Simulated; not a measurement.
# Cu(C2H4)(SiH3) (C2H7CuSi): inputs that go wrong

Aim: try 2 inputs for Cu(C2H4)(SiH3) (C2H7CuSi) as typed, read how each ends, and find what has to change.

Program: an electronic-structure code, Gaussian basis. Level of theory: the settings change from run to run. These are calculated values, not measurements.

**1. The geometry**

The geometry comes from an earlier relaxation with PBE0-D4/def2-SVP; it is a stationary point, not always the lowest conformer.

11 atoms, charge 0, spin multiplicity 1.

Atoms are counted from 1 here; the program's logs count them from 0.

Bond lengths: Cu1–C2 2.133 Å, Cu1–C3 2.133 Å, Cu1–Si8 2.309 Å, C2–C3 1.359 Å, C2–H4 1.095 Å, C2–H5 1.095 Å, C3–H6 1.095 Å, C3–H7 1.095 Å, Si8–H9 1.509 Å, Si8–H10 1.508 Å, Si8–H11 1.508 Å. Angles: C2–Cu1–C3 37.1°, C2–Cu1–Si8 161.5°, C3–Cu1–Si8 161.4°, Cu1–C2–C3 71.4°, Cu1–C2–H4 103.1°, Cu1–C2–H5 103.1°, C3–C2–H4 121.5°, C3–C2–H5 121.5°, H4–C2–H5 116.5°, Cu1–C3–C2 71.4°, Cu1–C3–H6 103.1°, Cu1–C3–H7 103.1°, C2–C3–H6 121.5°, C2–C3–H7 121.5°, H6–C3–H7 116.5°, Cu1–Si8–H9 113.8°, Cu1–Si8–H10 114.7°, Cu1–Si8–H11 114.7° and more.

**2. Try 1**

File in.yaml:

```yaml
crystal:
  periodic: [true, true, true]
  atoms:
    - {symbol: Cu, position_ang: [0.001094, 0.000987, -0.118075]}
    - {symbol: C, position_ang: [0.604938, 0.208445, 1.916899]}
    - {symbol: C, position_ang: [-0.683676, -0.221100, 1.889301]}
    - {symbol: H, position_ang: [1.440408, -0.494781, 2.000236]}
    - {symbol: H, position_ang: [0.851335, 1.272723, 1.994873]}
    - {symbol: H, position_ang: [-1.522122, 0.481405, 1.944193]}
    - {symbol: H, position_ang: [-0.933174, -1.285826, 1.949551]}
    - {symbol: Si, position_ang: [0.044962, 0.007009, -2.426983]}
    - {symbol: H, position_ang: [1.389261, 0.366261, -3.009821]}
    - {symbol: H, position_ang: [-0.905792, 0.982015, -3.073502]}
    - {symbol: H, position_ang: [-0.287234, -1.317148, -3.066682]}
basis:
  gaussian: {orbitals: STO-3G}
hamiltonian: {xc: {name: r2SCAN}}
scf: {lower_state_search: full}
output: {forces: true}
```

On the command line:

```console
$ dft run in.yaml --threads 4 --pin off --events-out ev --progress --plain --max-ram 3916MiB
```

Standard output:

```text
Error: YAML parse error: error: line 2 column 3: crystal: missing field `lattice` (a structure is typed as `lattice` and `atoms`, a molecule's as `atoms` in Å alone, or read from a run's directory, `checkpoint`)
 --> <input>:2:3
  |
1 | crystal:
2 |   periodic: [true, true, true]
  |   ^ crystal: missing field `lattice` (a structure is typed as `lattice` and `atoms`, a molecule's as `atoms` in Å alone, or read from a run's directory, `checkpoint`)
3 |   atoms:
4 |     - {symbol: Cu, position_ang: [0.001094, 0.000987, -0.118075]}
  |
```

It took 0.05 s on 4 threads of Arm Neoverse V1, shared host.

What is wrong: Refused before any calculation. The molecule is marked periodic without a cell. Fix: set periodic to false, or give a lattice.

**3. Try 2**

File in.yaml:

```yaml
crystal:
  periodic: [false, false, false]
  atoms:
    - {symbol: Cu, position_ang: [0.000766, 0.000592, -0.070845]}
    - {symbol: C, position_ang: [0.362963, 0.145911, 1.341829]}
    - {symbol: C, position_ang: [-0.410205, -0.154770, 1.133580]}
    - {symbol: H, position_ang: [0.864245, -0.346347, 1.400165]}
    - {symbol: H, position_ang: [0.510801, 0.763634, 1.196924]}
    - {symbol: H, position_ang: [-1.065486, 0.288843, 1.166516]}
    - {symbol: H, position_ang: [-0.559905, -0.900078, 1.169731]}
    - {symbol: Si, position_ang: [0.026977, 0.004206, -1.698888]}
    - {symbol: H, position_ang: [0.972483, 0.219757, -2.106874]}
    - {symbol: H, position_ang: [-0.634054, 0.589209, -1.844101]}
    - {symbol: H, position_ang: [-0.172340, -0.922004, -2.146677]}
basis:
  gaussian: {orbitals: def2-mTZVPP, fitting: {mean_field: def2-universal-jkfit}}
hamiltonian: {xc: {name: B3LYP}, dispersion: d3bj}
scf: {omitted_lower_state_checks: [starts]}
output: {forces: true}
```

Same command.

Standard output, shortened:

```text
Functional definition: B3LYP
  name "B3LYP"
  cite "Stephens, Devlin, Chabalowski & Frisch, J. Phys. Chem. 98, 11623 (1994) doi:10.1021/j100096a001"
  cite "Becke, Phys. Rev. A 38, 3098 (1988) doi:10.1103/PhysRevA.38.3098"
  cite "Lee, Yang & Parr, Phys. Rev. B 37, 785 (1988) doi:10.1103/PhysRevB.37.785"
  cite "Vosko, Wilk & Nusair, Can. J. Phys. 58, 1200 (1980) doi:10.1139/p80-159"
[...]
668 factors; integrals over basis functions are off by at most 1.2e-1 eV
[...]
mean field -54632.10126658 eV, -2007.6926905785 hartree, gradient 8.6e-5 eV, S^2 0.000000; 0 other end points of the search recorded, 0 dependent functions left out
[...]
reference -54632.10153308 eV, -2007.6927003724 hartree; 31, 31 occupied and 102, 102 virtual orbitals, 668 factors
Total energy: -54632.62150514 eV, -2007.7118089928 hartree
[...]
Atom 2 at    -0.410205    -0.154770     1.133580 Å, force  -100.420686   -33.160107    11.584171 eV/Å
Atom 3 at     0.864245    -0.346347     1.400165 Å, force    33.354355   -28.291468     5.636105 eV/Å
Atom 4 at     0.510801     0.763634     1.196924 Å, force    16.422357    59.086504    -8.557529 eV/Å
Atom 5 at    -1.065486     0.288843     1.166516 Å, force   -22.112750    13.610395     0.320214 eV/Å
Atom 6 at    -0.559905    -0.900078     1.169731 Å, force    -8.050434   -30.396895     2.229746 eV/Å
Atom 7 at     0.026977     0.004206    -1.698888 Å, force    19.506464   -15.931293     1.333686 eV/Å
Atom 8 at     0.972483     0.219757    -2.106874 Å, force    19.986984     5.424516    -8.962820 eV/Å
Atom 9 at    -0.634054     0.589209    -1.844101 Å, force   -34.626347    31.102294    -8.847724 eV/Å
Atom 10 at    -0.172340    -0.922004    -2.146677 Å, force    -4.887888   -20.270222    -9.970976 eV/Å
Dipole moment:    -0.112136     0.040704     0.759171 e Å
Checks for a lower state left out: starts
```

Run time: 1.8 s. Hardware: 4 threads of Arm Neoverse V1, shared host.

**Diagnosis.** The run converged, but a converged run isn't a right one. The geometry is squeezed well below its size. The shortest distance is 0.65 Å (C2–H5), against 1.10 Å in the relaxed molecule. Its energy is no property of the relaxed molecule. Fix: use the relaxed coordinates.

**4. Summary**

```
try              level      ended                                           cause    time
  1      r2SCAN/STO-3G    refused  the molecule is marked periodic without a cell  0.05 s
  2  B3LYP/def2-mTZVPP  converged    the geometry is squeezed well below its size   1.8 s
```

In words: 1 refused, 1 converged. A refusal costs next to no computing time. The dangerous case is the input that converges on a wrong geometry, charge, spin, basis or grid: often only a look at the input shows it.
